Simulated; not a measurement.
**TcB under changes of volume**

One of the cells (10.644 Å³/atom); the others are scaled copies at fixed shape and fractional positions:

```
Tc B
1.0
     2.87543    0.00000    0.00000
    -1.43772    2.49020    0.00000
     0.00000    0.00000    5.94586
Tc B
2 2
Direct
  0.00000 0.00000 0.50000
  0.00000 0.00000 0.00000
  0.33333 0.66667 0.25000
  0.66667 0.33333 0.75000
```

The cell comes from a database or a generator and needn't be the stable form of this composition.

| Quantity | Value |
| --- | --- |
| Program | unnamed code |
| Functional | PBE |
| Potentials or basis | built-in PAW earlier set |
| Cutoff | 500 eV (not typed: the program's choice for these potentials) |
| k mesh | 11 × 11 × 5 |
| Occupations | fermi-dirac, width 0.05 eV |
| Spin | no spin polarisation |

```tsv
volume (Å³/atom)	energy over the lowest point (meV/atom)	pressure (GPa)
10.005	32.82	19.3
10.218	12.45	11.6
10.431	1.84	4.6
10.644	0.00	-1.6
10.857	6.05	-7.3
11.069	?	?
11.282	38.67	-16.8
```

Problem. What does the run at 11.069 Å³/atom give?

Solution. Energy over the lowest point 19.18 meV/atom; pressure -12.3 GPa.

Worked out: A Birch-Murnaghan fit of order 3 (a polynomial in V^(-2/3)) to the other rows has its minimum at 10.58 Å³/atom with B0 = V·E''(V) = 304 GPa and B' = 4.2 at fixed shape and positions, which overstates the stiffness. It gives 19.14 meV/atom at 11.069 Å³/atom, against the run's 19.18, and -dE/dV = -12.4 GPa, against -12.3.

Energies are extrapolated to zero smearing.

Run times: 7 timed runs behind this (PBE single point; inputs of 4 atoms) took 3.4 to 4 s of wall time each (median 3.8 s), on 2 threads of Intel Xeon at 2.5 GHz (Skylake/Cascade Lake). Launch command: `dft run input.yaml --threads 2 --pin off --max-ram 5120MiB --backend cpu --events-out ev --progress --plain --runs-dir out`. The hosts were shared with other jobs. The program was a development build.
